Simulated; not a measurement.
# C4H13NSi: single points with varied inputs

How do the results and run time of C4H13NSi respond when the settings are drawn wide?

Method: the settings change from run to run; program: unnamed code, Gaussian basis.

1 further run of the same task is left out (it didn't finish). Runs told in other sessions of the task aren't counted.

### Step 1. The molecule

The geometry comes from an earlier relaxation with PBE0-D4 in a triple-zeta def2 set; it is a stationary point, not always the lowest conformer.

SMILES `CCN([SiH3])CC`, 19 atoms, charge 0, spin multiplicity 1.

Atoms are counted from 1 here; the program's logs count them from 0.

Bond lengths: C1–C2 1.515 Å, C1–H7 1.094 Å, C1–H8 1.092 Å, C1–H9 1.092 Å, C2–N3 1.450 Å, C2–H10 1.099 Å, C2–H11 1.101 Å, N3–Si4 1.723 Å, N3–C5 1.452 Å, Si4–H12 1.486 Å, Si4–H13 1.487 Å, Si4–H14 1.496 Å, C5–C6 1.522 Å, C5–H15 1.099 Å, C5–H16 1.093 Å, C6–H17 1.093 Å, C6–H18 1.093 Å, C6–H19 1.092 Å. Angles: C2–C1–H7 111.9°, C2–C1–H8 111.2°, C2–C1–H9 110.0°, H7–C1–H8 108.0°, H7–C1–H9 107.2°, H8–C1–H9 108.5°, C1–C2–N3 113.2°, C1–C2–H10 109.0°, C1–C2–H11 108.8°, N3–C2–H10 107.8°, N3–C2–H11 111.6°, H10–C2–H11 106.1°, C2–N3–Si4 122.3°, C2–N3–C5 114.1°, Si4–N3–C5 119.8°, N3–Si4–H12 106.1°, N3–Si4–H13 112.2°, N3–Si4–H14 114.5° and more.

As a file:

```xyz
19
charge 0, multiplicity 1
C    -1.2330   -0.6937    1.9167
C    -0.1747    0.1317    1.2141
N    -0.3383    0.1657   -0.2266
Si   -0.9023   -1.1943   -1.1215
C     0.4493    1.1894   -0.8889
C     1.9501    0.9354   -0.9093
H    -1.1867   -1.7479    1.6272
H    -2.2353   -0.3247    1.6902
H    -1.0838   -0.6494    2.9974
H    -0.2244    1.1652    1.5832
H     0.8185   -0.2476    1.5010
H    -0.8543   -0.7946   -2.5518
H    -2.2958   -1.5656   -0.7584
H    -0.0798   -2.4330   -0.9526
H     0.2496    2.1496   -0.3936
H     0.0884    1.2929   -1.9159
H     2.4705    1.7504   -1.4191
H     2.1798    0.0052   -1.4358
H     2.3605    0.8611    0.1001
```

### Step 2. PBE0/def2-SVP

Input file in.yaml:

```yaml
crystal:
  periodic: [false, false, false]
  atoms:
    - {symbol: C, position_ang: [-1.233025, -0.693671, 1.916677]}
    - {symbol: C, position_ang: [-0.174729, 0.131656, 1.214126]}
    - {symbol: N, position_ang: [-0.338300, 0.165711, -0.226609]}
    - {symbol: Si, position_ang: [-0.902334, -1.194276, -1.121490]}
    - {symbol: C, position_ang: [0.449276, 1.189405, -0.888934]}
    - {symbol: C, position_ang: [1.950061, 0.935435, -0.909295]}
    - {symbol: H, position_ang: [-1.186699, -1.747924, 1.627190]}
    - {symbol: H, position_ang: [-2.235346, -0.324675, 1.690173]}
    - {symbol: H, position_ang: [-1.083804, -0.649413, 2.997386]}
    - {symbol: H, position_ang: [-0.224405, 1.165200, 1.583194]}
    - {symbol: H, position_ang: [0.818533, -0.247613, 1.500985]}
    - {symbol: H, position_ang: [-0.854348, -0.794648, -2.551825]}
    - {symbol: H, position_ang: [-2.295836, -1.565631, -0.758368]}
    - {symbol: H, position_ang: [-0.079845, -2.432970, -0.952552]}
    - {symbol: H, position_ang: [0.249557, 2.149608, -0.393561]}
    - {symbol: H, position_ang: [0.088415, 1.292919, -1.915928]}
    - {symbol: H, position_ang: [2.470474, 1.750396, -1.419103]}
    - {symbol: H, position_ang: [2.179830, 0.005177, -1.435777]}
    - {symbol: H, position_ang: [2.360524, 0.861116, 0.100111]}
basis:
  gaussian: {orbitals: def2-SVP}
hamiltonian: {xc: {name: PBE0}}
```

Command:

```console
$ dft run in.yaml --threads 4 --pin off --events-out ev --progress --plain --max-ram 11315MiB
```

The log of the run:

```text
Functional definition: PBE0
  name "PBE0"
  cite "Adamo & Barone, J. Chem. Phys. 110, 6158 (1999) doi:10.1063/1.478522"
  cite "Perdew, Burke & Ernzerhof, Phys. Rev. Lett. 77, 3865 (1996) doi:10.1103/PhysRevLett.77.3865"
  parent pbe
  parameter a = 0.25
  parameter kappa = 0.804
  parameter beta = 0.06672455060314922
  exchange = (1 - a)*pbe_x(kappa = kappa, mu = beta*pi^2/3) + a*exact_x
  correlation = pbe_c(beta = beta)
1754 factors; their error is unknown
mean field evaluation 1: about -13702.0959 eV, gradient 6.0e1 eV
mean field evaluation 2: about -13696.6692 eV, gradient 7.6e1 eV
mean field evaluation 4: about -13710.8004 eV, gradient 3.4e0 eV
mean field evaluation 8: about -13710.8219 eV, gradient 3.2e-2 eV
mean field evaluation 16: about -13710.8405 eV, gradient 3.6e-5 eV
mean field -13710.84053854 eV, -503.8640962500 hartree, gradient 3.6e-5 eV, S^2 0.000000; 0 other end points of the search recorded, 0 dependent functions left out
reference -13710.84057046 eV, -503.8640974228 hartree; 29, 29 occupied and 124, 124 virtual orbitals, 1754 factors
Total energy: -13710.84057046 eV, -503.8640974228 hartree
```

Run time: 0.95 s. Hardware: 4 threads of AMD EPYC 9R45, shared host.

### Step 3. B3LYP/def2-TZVPP

Set apart from the defaults: unrestricted orbitals, D3(BJ) dispersion, high accuracy.

in.yaml, as its differences from that of step 2:

```diff
@@ -23,3 +23,6 @@
 basis:
-  gaussian: {orbitals: def2-SVP}
-hamiltonian: {xc: {name: PBE0}}
+  gaussian: {orbitals: def2-TZVPP}
+magnetization: {spin_polarized: true, initial_magnetization: 0}
+hamiltonian: {xc: {name: B3LYP}, dispersion: d3bj}
+accuracy: high
+output: {forces: true}
```

The command is unchanged.

The log of the run (excerpt; [...] marks lines left out):

```text
Functional definition: B3LYP
  name "B3LYP"
  cite "Stephens, Devlin, Chabalowski & Frisch, J. Phys. Chem. 98, 11623 (1994) doi:10.1021/j100096a001"
  cite "Becke, Phys. Rev. A 38, 3098 (1988) doi:10.1103/PhysRevA.38.3098"
  cite "Lee, Yang & Parr, Phys. Rev. B 37, 785 (1988) doi:10.1103/PhysRevB.37.785"
  cite "Vosko, Wilk & Nusair, Can. J. Phys. 58, 1200 (1980) doi:10.1139/p80-159"
[...]
6984 factors; integrals over basis functions are off by at most 4.1e-8 eV
[...]
mean field -13731.49551378 eV, -504.6231525896 hartree, gradient 3.2e-8 eV, S^2 0.000000; 0 other end points of the search recorded, 0 dependent functions left out
[...]
reference -13731.49556987 eV, -504.6231546506 hartree; 29, 29 occupied and 350, 350 virtual orbitals, 6984 factors
Total energy: -13732.27333363 eV, -504.6517369419 hartree
[...]
Atom 9 at    -0.224405     1.165200     1.583194 Å, force     0.011878    -0.071746    -0.015263 eV/Å
Atom 10 at     0.818533    -0.247613     1.500985 Å, force    -0.057169     0.026845    -0.016493 eV/Å
Atom 11 at    -0.854348    -0.794648    -2.551825 Å, force    -0.005154    -0.037104     0.099988 eV/Å
Atom 12 at    -2.295836    -1.565631    -0.758368 Å, force     0.106315     0.023323    -0.028674 eV/Å
Atom 13 at    -0.079845    -2.432970    -0.952552 Å, force    -0.052537     0.086474    -0.004360 eV/Å
Atom 14 at     0.249557     2.149608    -0.393561 Å, force     0.016686    -0.055041    -0.036665 eV/Å
Atom 15 at     0.088415     1.292919    -1.915928 Å, force     0.032883     0.005444     0.074011 eV/Å
Atom 16 at     2.470474     1.750396    -1.419103 Å, force    -0.019311    -0.041059     0.023096 eV/Å
Atom 17 at     2.179830     0.005177    -1.435777 Å, force    -0.008753     0.048081     0.031435 eV/Å
Atom 18 at     2.360524     0.861116     0.100111 Å, force    -0.018594     0.000648    -0.061848 eV/Å
Dipole moment:     0.112458     0.154837     0.152471 e Å
```

Wall time 35 s (4 threads of AMD EPYC 9R45, shared host); peak memory 5.9 GiB.

Largest force 0.347 eV/Å, dipole 1.18 D, ⟨S²⟩ 0.000.

### Step 4. PBEsol/def2-mTZVP

Options: the search for lower states set to off.

in.yaml, as its differences from that of step 3:

```diff
@@ -23,6 +23,4 @@
 basis:
-  gaussian: {orbitals: def2-TZVPP}
-magnetization: {spin_polarized: true, initial_magnetization: 0}
-hamiltonian: {xc: {name: B3LYP}, dispersion: d3bj}
-accuracy: high
-output: {forces: true}
+  gaussian: {orbitals: def2-mTZVP}
+hamiltonian: {xc: {name: PBEsol}}
+scf: {lower_state_search: off}
```

Launched as before.

The log of the run (excerpt; [...] marks lines left out):

```text
Functional definition: PBEsol
  name "PBEsol"
  cite "Perdew et al., Phys. Rev. Lett. 100, 136406 (2008) doi:10.1103/PhysRevLett.100.136406"
  cite "Perdew, Burke & Ernzerhof, Phys. Rev. Lett. 77, 3865 (1996) doi:10.1103/PhysRevLett.77.3865"
  parent pbesol
[...]
1660 factors; their error is unknown
[...]
mean field -13677.36160307 eV, -502.6337680640 hartree, gradient 4.3e-6 eV, S^2 0.000000; 0 other end points of the search recorded, 0 dependent functions left out
reference -13677.36165724 eV, -502.6337700549 hartree; 29, 29 occupied and 127, 127 virtual orbitals, 1660 factors
Total energy: -13677.36165724 eV, -502.6337700549 hartree
Checks for a lower state left out: stability, starts, cluster_reference, orbital_swaps, neighbouring_geometries, increment
```

Wall time 0.6 s (4 threads of AMD EPYC 9R45, shared host).

### Step 5. SPW92/aug-pcseg-2

Set apart from the defaults: density fitting with def2-universal-jkfit.

in.yaml, as its differences from that of step 4:

```diff
@@ -23,4 +23,3 @@
 basis:
-  gaussian: {orbitals: def2-mTZVP}
-hamiltonian: {xc: {name: PBEsol}}
-scf: {lower_state_search: off}
+  gaussian: {orbitals: aug-pcseg-2, fitting: {mean_field: def2-universal-jkfit}}
+hamiltonian: {xc: {name: SPW92}}
```

The command is unchanged.

The log of the run:

```text
Functional definition: SPW92
  name "SPW92"
  cite "Dirac, Proc. Camb. Phil. Soc. 26, 376 (1930) doi:10.1017/S0305004100016108"
  cite "Slater, Phys. Rev. 81, 385 (1951) doi:10.1103/PhysRev.81.385"
  cite "Perdew & Wang, Phys. Rev. B 45, 13244 (1992) doi:10.1103/PhysRevB.45.13244"
  exchange = slater_x
  correlation = pw_c
739 factors; integrals over basis functions are off by at most 1.2e0 eV
mean field evaluation 1: about -13618.4695 eV, gradient 1.1e2 eV
mean field evaluation 2: about -13474.5295 eV, gradient 2.4e2 eV
mean field evaluation 4: about -13643.5772 eV, gradient 2.8e1 eV
mean field evaluation 8: about -13645.1401 eV, gradient 1.1e-1 eV
mean field evaluation 16: about -13645.1357 eV, gradient 9.8e-5 eV
mean field -13645.13571352 eV, -501.4494884667 hartree, gradient 7.9e-5 eV, S^2 0.000000; 0 other end points of the search recorded, 0 dependent functions left out
reference -13645.13580045 eV, -501.4494916612 hartree; 29, 29 occupied and 550, 550 virtual orbitals, 739 factors
Total energy: -13645.13580045 eV, -501.4494916612 hartree
```

It took 2.6 s on 4 threads of AMD EPYC 9R45, shared host; peak memory 1.2 GiB.

### Step 6. B2PLYP/def2-mTZVP

This run has charge -1, multiplicity 2, atoms shaken by 0.03 Å, finite nuclei.

Input file in.yaml:

```yaml
crystal:
  periodic: [false, false, false]
  atoms:
    - {symbol: C, position_ang: [-1.234610, -0.634056, 1.859144]}
    - {symbol: C, position_ang: [-0.128308, 0.129573, 1.187194]}
    - {symbol: N, position_ang: [-0.297117, 0.144465, -0.212500]}
    - {symbol: Si, position_ang: [-0.892618, -1.173717, -1.101927]}
    - {symbol: C, position_ang: [0.412460, 1.155007, -0.919966]}
    - {symbol: C, position_ang: [1.930998, 0.943671, -0.919920]}
    - {symbol: H, position_ang: [-1.187204, -1.797501, 1.690310]}
    - {symbol: H, position_ang: [-2.220429, -0.299909, 1.711003]}
    - {symbol: H, position_ang: [-1.081968, -0.645156, 3.016547]}
    - {symbol: H, position_ang: [-0.238621, 1.141504, 1.540930]}
    - {symbol: H, position_ang: [0.826786, -0.206339, 1.500641]}
    - {symbol: H, position_ang: [-0.843574, -0.786077, -2.567461]}
    - {symbol: H, position_ang: [-2.306502, -1.592147, -0.745801]}
    - {symbol: H, position_ang: [-0.053858, -2.486724, -0.977861]}
    - {symbol: H, position_ang: [0.249903, 2.133436, -0.378812]}
    - {symbol: H, position_ang: [0.103780, 1.297346, -1.896168]}
    - {symbol: H, position_ang: [2.490229, 1.828988, -1.388494]}
    - {symbol: H, position_ang: [2.138030, -0.009485, -1.453447]}
    - {symbol: H, position_ang: [2.299933, 0.896398, 0.096387]}
basis:
  gaussian: {orbitals: def2-mTZVP, nuclear_model: gaussian}
total_charge: -1
magnetization: {spin_polarized: true, initial_magnetization: 1}
hamiltonian: {xc: {name: B2PLYP}}
output: {forces: true}
```

The command is unchanged.

The log of the run (excerpt; [...] marks lines left out):

```text
Functional definition: B2PLYP
  name "B2PLYP"
  cite "Grimme, J. Chem. Phys. 124, 034108 (2006) doi:10.1063/1.2148954"
  cite "Becke, Phys. Rev. A 38, 3098 (1988) doi:10.1103/PhysRevA.38.3098"
  cite "Lee, Yang & Parr, Phys. Rev. B 37, 785 (1988) doi:10.1103/PhysRevB.37.785"
[...]
1514 factors; integrals over basis functions are off by at most 1.2e-3 eV
[...]
mean field -13707.90798351 eV, -503.7563268403 hartree, gradient 5.6e-6 eV, S^2 0.751241; 6 other end points of the search recorded, 0 dependent functions left out
10 core orbitals not correlated: weight in the atoms' cores, before any rotation towards them, 1.000 or more for the frozen orbitals, at most 0.000 for the correlated occupied ones
reference -13707.90821661 eV, -503.7563354064 hartree; 20, 19 occupied and 126, 127 virtual orbitals, 1514 factors
second order -28.19989054 eV of doubles, -0.00000000 eV of singles
[...]
Atom 9 at    -0.238621     1.141504     1.540930 Å, force     0.271744     0.822404     0.299637 eV/Å
Atom 10 at     0.826786    -0.206339     1.500641 Å, force     1.211738    -0.658747     0.512735 eV/Å
Atom 11 at    -0.843574    -0.786077    -2.567461 Å, force     0.075939     0.180973     0.332960 eV/Å
Atom 12 at    -2.306502    -1.592147    -0.745801 Å, force     0.323968     0.276497     0.017662 eV/Å
Atom 13 at    -0.053858    -2.486724    -0.977861 Å, force    -0.436914     0.754393     0.019831 eV/Å
Atom 14 at     0.249903     2.133436    -0.378812 Å, force    -0.145483    -0.493544    -0.458136 eV/Å
Atom 15 at     0.103780     1.297346    -1.896168 Å, force    -0.974556     0.054117    -1.990652 eV/Å
Atom 16 at     2.490229     1.828988    -1.388494 Å, force    -0.671451    -0.960898     0.150272 eV/Å
Atom 17 at     2.138030    -0.009485    -1.453447 Å, force     0.325053     0.627016     0.292922 eV/Å
Atom 18 at     2.299933     0.896398     0.096387 Å, force     0.213567    -0.257902     0.278741 eV/Å
Dipole moment:    -0.006163     0.205228    -0.182094 e Å
```

It took 10 s on 4 threads of AMD EPYC 9R45, shared host; peak memory 0.96 GiB.

Largest force 4.789 eV/Å, ⟨S²⟩ 0.751.

### Step 7. r2SCANh/def2-SVPD

Set apart from the defaults: multiplicity 3, atoms shaken by 0.03 Å, finite nuclei, D3(BJ) with three-body dispersion, relativity set to scalar.

Input file in.yaml:

```yaml
crystal:
  periodic: [false, false, false]
  atoms:
    - {symbol: C, position_ang: [-1.290786, -0.708431, 1.953898]}
    - {symbol: C, position_ang: [-0.170771, 0.126209, 1.221041]}
    - {symbol: N, position_ang: [-0.266319, 0.150379, -0.204762]}
    - {symbol: Si, position_ang: [-0.893813, -1.151958, -1.107857]}
    - {symbol: C, position_ang: [0.431285, 1.165802, -0.933934]}
    - {symbol: C, position_ang: [1.942020, 0.926619, -0.889958]}
    - {symbol: H, position_ang: [-1.214500, -1.728005, 1.680171]}
    - {symbol: H, position_ang: [-2.239075, -0.310245, 1.682251]}
    - {symbol: H, position_ang: [-1.066434, -0.660180, 3.020883]}
    - {symbol: H, position_ang: [-0.198725, 1.143603, 1.598103]}
    - {symbol: H, position_ang: [0.837658, -0.294234, 1.488157]}
    - {symbol: H, position_ang: [-0.865552, -0.749229, -2.538780]}
    - {symbol: H, position_ang: [-2.257786, -1.561800, -0.756985]}
    - {symbol: H, position_ang: [-0.090363, -2.367049, -0.996688]}
    - {symbol: H, position_ang: [0.240971, 2.134310, -0.365351]}
    - {symbol: H, position_ang: [0.127325, 1.281612, -1.945616]}
    - {symbol: H, position_ang: [2.468469, 1.783157, -1.425156]}
    - {symbol: H, position_ang: [2.151786, 0.021352, -1.442131]}
    - {symbol: H, position_ang: [2.397277, 0.861450, 0.117753]}
basis:
  gaussian: {orbitals: def2-SVPD, nuclear_model: gaussian}
magnetization: {spin_polarized: true, initial_magnetization: 2}
hamiltonian: {xc: {name: r2SCANh}, dispersion: d3bjatm, pseudopotentials: {relativity: scalar}}
```

The command is unchanged.

The log of the run (excerpt; [...] marks lines left out):

```text
Functional definition: r2SCANh
  name "r2SCANh"
  cite "Bursch, Neugebauer, Ehlert & Grimme, J. Chem. Phys. 156, 134105 (2022) doi:10.1063/5.0086040"
  cite "Furness, Kaplan, Ning, Perdew & Sun, J. Phys. Chem. Lett. 11, 8208 (2020) doi:10.1021/acs.jpclett.0c02405"
  cite "Furness, Kaplan, Ning, Perdew & Sun, J. Phys. Chem. Lett. 11, 9248 (2020) doi:10.1021/acs.jpclett.0c03077"
  parent r2scan
[...]
1911 factors; their error is unknown
[...]
mean field -13728.23368551 eV, -504.5032826113 hartree, gradient 1.6e-5 eV, S^2 2.008630; 10 other end points of the search recorded, 0 dependent functions left out
reference -13728.23370865 eV, -504.5032834618 hartree; 30, 28 occupied and 198, 200 virtual orbitals, 1911 factors
Total energy: -13728.37523146 eV, -504.5084843291 hartree
Relativity: scalar
```

Run time: 20 s. Hardware: 4 threads of AMD EPYC 9R45, shared host; peak memory 1.4 GiB.

⟨S²⟩ 2.009.

### Step 8. B2GP-PLYP/def2-SVPD

Input file in.yaml:

```yaml
crystal:
  periodic: [false, false, false]
  atoms:
    - {symbol: C, position_ang: [-1.233025, -0.693671, 1.916677]}
    - {symbol: C, position_ang: [-0.174729, 0.131656, 1.214126]}
    - {symbol: N, position_ang: [-0.338300, 0.165711, -0.226609]}
    - {symbol: Si, position_ang: [-0.902334, -1.194276, -1.121490]}
    - {symbol: C, position_ang: [0.449276, 1.189405, -0.888934]}
    - {symbol: C, position_ang: [1.950061, 0.935435, -0.909295]}
    - {symbol: H, position_ang: [-1.186699, -1.747924, 1.627190]}
    - {symbol: H, position_ang: [-2.235346, -0.324675, 1.690173]}
    - {symbol: H, position_ang: [-1.083804, -0.649413, 2.997386]}
    - {symbol: H, position_ang: [-0.224405, 1.165200, 1.583194]}
    - {symbol: H, position_ang: [0.818533, -0.247613, 1.500985]}
    - {symbol: H, position_ang: [-0.854348, -0.794648, -2.551825]}
    - {symbol: H, position_ang: [-2.295836, -1.565631, -0.758368]}
    - {symbol: H, position_ang: [-0.079845, -2.432970, -0.952552]}
    - {symbol: H, position_ang: [0.249557, 2.149608, -0.393561]}
    - {symbol: H, position_ang: [0.088415, 1.292919, -1.915928]}
    - {symbol: H, position_ang: [2.470474, 1.750396, -1.419103]}
    - {symbol: H, position_ang: [2.179830, 0.005177, -1.435777]}
    - {symbol: H, position_ang: [2.360524, 0.861116, 0.100111]}
basis:
  gaussian: {orbitals: def2-SVPD}
hamiltonian: {xc: {name: B2GP-PLYP}}
output: {forces: true}
```

Launched as before.

The log of the run (excerpt; [...] marks lines left out):

```text
Functional definition: B2GP-PLYP
  name "B2GP-PLYP"
  cite "Karton, Tarnopolsky, Lamère, Schatz & Martin, J. Phys. Chem. A 112, 12868 (2008) doi:10.1021/jp801805p"
  cite "Becke, Phys. Rev. A 38, 3098 (1988) doi:10.1103/PhysRevA.38.3098"
  cite "Lee, Yang & Parr, Phys. Rev. B 37, 785 (1988) doi:10.1103/PhysRevB.37.785"
[...]
2259 factors; integrals over basis functions are off by at most 1.2e-3 eV
[...]
mean field -13698.82953852 eV, -503.4227001403 hartree, gradient 1.6e-6 eV, S^2 0.000000; 0 other end points of the search recorded, 0 dependent functions left out
10 core orbitals not correlated: weight in the atoms' cores, before any rotation towards them, 1.000 or more for the frozen orbitals, at most 0.000 for the correlated occupied ones
reference -13698.82969605 eV, -503.4227059295 hartree; 19, 19 occupied and 199, 199 virtual orbitals, 2259 factors
[...]
Atom 9 at    -0.224405     1.165200     1.583194 Å, force    -0.002695     0.099126     0.049422 eV/Å
Atom 10 at     0.818533    -0.247613     1.500985 Å, force     0.113016    -0.039769     0.034904 eV/Å
Atom 11 at    -0.854348    -0.794648    -2.551825 Å, force    -0.000065    -0.021695     0.038701 eV/Å
Atom 12 at    -2.295836    -1.565631    -0.758368 Å, force     0.045423    -0.001064    -0.007979 eV/Å
Atom 13 at    -0.079845    -2.432970    -0.952552 Å, force    -0.019539     0.027730     0.009184 eV/Å
Atom 14 at     0.249557     2.149608    -0.393561 Å, force    -0.014799     0.111854     0.044723 eV/Å
Atom 15 at     0.088415     1.292919    -1.915928 Å, force    -0.025074     0.037667    -0.118854 eV/Å
Atom 16 at     2.470474     1.750396    -1.419103 Å, force     0.065756     0.116942    -0.072026 eV/Å
Atom 17 at     2.179830     0.005177    -1.435777 Å, force     0.021790    -0.120873    -0.072582 eV/Å
Atom 18 at     2.360524     0.861116     0.100111 Å, force     0.051176    -0.005502     0.137780 eV/Å
Dipole moment:     0.118290     0.151605     0.150914 e Å
```

It took 9 s on 4 threads of AMD EPYC 9R45, shared host; peak memory 0.98 GiB.

Largest force 0.730 eV/Å, dipole 1.17 D.

[end of part 1 of 2]
